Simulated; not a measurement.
# Ba2CuHgO4: further runs on the relaxed cell

This session takes Ba2CuHgO4 and sets out to compare with the cell as listed.

Program: an electronic-structure code. Level of theory: DFT PBEsol, scalar-relativistic, plane waves, PAW. These are calculated values, not measurements.

## 1. The system as given

The structure is tetragonal, space group P4/mmm (No. 123). Conventional cell: a = 3.853 Å, b = 3.853 Å, c = 9.552 Å, α = 90.00°, β = 90.00°, γ = 90.00°. Ba (site symmetry 4mm) has 8 O at 2.69 to 2.88 Å as nearest neighbours. Cu (site symmetry 4/mmm) has 4 O at 1.93 Å as nearest neighbours. Around Hg (site symmetry 4/mmm) lie 2 O at 1.97 Å. O (site symmetry 4mm) is surrounded by 1 Hg at 1.97 Å. O (site symmetry mmm) is surrounded by 2 Cu at 1.93 Å and 4 Ba at 2.69 Å.

As a file:

```
CELL_PARAMETERS angstrom
3.85301 0.00000 0.00000
0.00000 3.85301 0.00000
0.00000 0.00000 9.55182
ATOMIC_POSITIONS crystal
Ba 0.50000 0.50000 0.69658
Ba 0.50000 0.50000 0.30342
Cu 0.00000 0.00000 0.50000
Hg 0.00000 0.00000 0.00000
O 0.00000 0.00000 0.79352
O 0.00000 0.00000 0.20648
O 0.00000 0.50000 0.50000
O 0.50000 0.00000 0.50000
```

It goes back to an entry of the Materials Project, which need not be the stable form.

This cell was relaxed beforehand with the same method: volume 17.73 Å³/atom, gap on the mesh none (metal).

## 2. Back to the database's cell

input.yaml reads:

```yaml
crystal:
  lattice:
    - [3.933714, 0.0, 0.0]
    - [0.0, 3.933714, 0.0]
    - [0.0, 0.0, 9.827602]
  atoms:
    - { symbol: Ba, position: [0.5, 0.5, 0.695597] }
    - { symbol: Ba, position: [0.5, 0.5, 0.304403] }
    - { symbol: Cu, position: [0.0, 0.0, 0.5] }
    - { symbol: Hg, position: [0.0, 0.0, 0.0] }
    - { symbol: O, position: [0.0, 0.0, 0.794971] }
    - { symbol: O, position: [0.0, 0.0, 0.205029] }
    - { symbol: O, position: [0.0, 0.5, 0.5] }
    - { symbol: O, position: [0.5, 0.0, 0.5] }
basis:
  ecutwfc: 420
kpoints:
  mp_grid: { grid: [10, 10, 4] }
hamiltonian:
  xc: pbesol
scf:
  occupations: { method: gaussian, width: 0.1 }
output:
  forces: true
  stress: true
  eigenvalues: true
  populations: true
```

Started as:

```sh
$ dft run input.yaml --threads 2 --pin off --max-ram 5120MiB --backend cpu --events-out ev --progress --plain --runs-dir out
```

Standard output, cut to the lines that bear on the results:

```text
Warning: RAYON_NUM_THREADS=2 ignored (pool sized by the plan → 2); use --threads N
[...]
Pseudopotentials: kind: paw
Pseudopotential: Ba, paw, valence charge 10, recommended cutoff 420 eV (normal), Ba.paw
Pseudopotential: Cu, paw, valence charge 19, recommended cutoff 420 eV (normal), Cu.paw
Pseudopotential: Hg, paw, valence charge 20, recommended cutoff 420 eV (normal), Hg.paw
Pseudopotential: O, paw, valence charge 6, recommended cutoff 420 eV (normal), O.paw
Functional definition: PBEsol
[...]
Crystal: 8 atoms, lattice volume = 152.073 Å³
Basis set: ecut = 420 eV, 3001 PW (Γ), exchange–correlation on 54×54×144 points (8 copies of the dense FFT grid, shifted against one another)
Bands: 50, of which v1, the nominal top of the filled ones, is band 42 counted from 1 (41 counted from 0)
Symmetry: 16 space group operations
Space group: P4/mmm (ITA 123), of the structure as read, at distance tolerance 5.3e-5 Å
k-points: 63 of 400
[...]
SCF iter   1: F=—  HF=-34228.650283 eV  |F-HF|=—  |Δ(HF+E_count)|=         —  Δρ=1.27e-2  dr2=2.48e-1  ethr=1.77e-3  ⟨swp⟩=8.5  Hψ=14404  notcnv=0  defer=14
[...]
SCF iter   8: F=-34228.587742 eV  HF=-34228.587742 eV  |F-HF|=9.44e-8  |Δ(HF+E_count)|=   4.09e-7  Δρ=1.02e-5  dr2=6.22e-8  ethr=1.20e-10  ⟨swp⟩=12.0  Hψ=17115  notcnv=0
[...]
SCF converged after 8 iterations
Free energy (F): -34228.587742 eV
[...]
E sigma→0 (E₀):  -34228.585746 eV
Entropy (-TS):   -0.003991 eV (-0.499 meV/atom)
Fermi energy:    8.921860 eV
[...]
--- Forces (eV/Å), atoms counted from 1 ---
  atom   1  Ba     0.00000000     0.00000000    -0.35083245
  atom   2  Ba     0.00000000     0.00000000     0.35083245
  atom   3  Cu     0.00000000     0.00000000     0.00000000
  atom   4  Hg     0.00000000     0.00000000     0.00000000
  atom   5  O      0.00000000     0.00000000     0.52230560
  atom   6  O      0.00000000     0.00000000    -0.52230560
  atom   7  O      0.00000000     0.00000000     0.00000000
  atom   8  O     -0.00000000     0.00000000     0.00000000
[...]
--- Stress (GPa, compression-positive) ---
       -4.602441       0.000000       0.000000
        0.000000      -4.602441       0.000000
        0.000000       0.000000      -6.466641
  P = ⅓ Tr σ = -5.2238 GPa (-52.238 kbar)
--- Band table (eV; the first three rows and the last of 63) ---
[...]
--- Löwdin populations: 8 sites ---
  site symbol       q [e]
     0     Ba      8.3147
     1     Ba      8.3147
     2     Cu     18.0410
     3     Hg     18.9670
     4      O      7.0959
     5      O      7.0959
     6      O      7.0946
     7      O      7.0946
  spilling = 0.011825 (of n_electrons = 83.000000)
```

It took 15 s on 2 threads of Intel Xeon Platinum 8488C (Sapphire Rapids), shared host; peak memory 0.73 GiB.

Site by site:

| atom | Löwdin electrons |
| --- | --- |
| Ba1 | 8.31 |
| Ba2 | 8.31 |
| Cu3 | 18.04 |
| Hg4 | 18.97 |
| O5 | 7.10 |
| O6 | 7.10 |
| O7 | 7.09 |
| O8 | 7.09 |

The Löwdin counts miss 0.98 of the 83 electrons, which the atomic orbitals do not span, so they are no charges.

(Continued in part 2 of 2.)
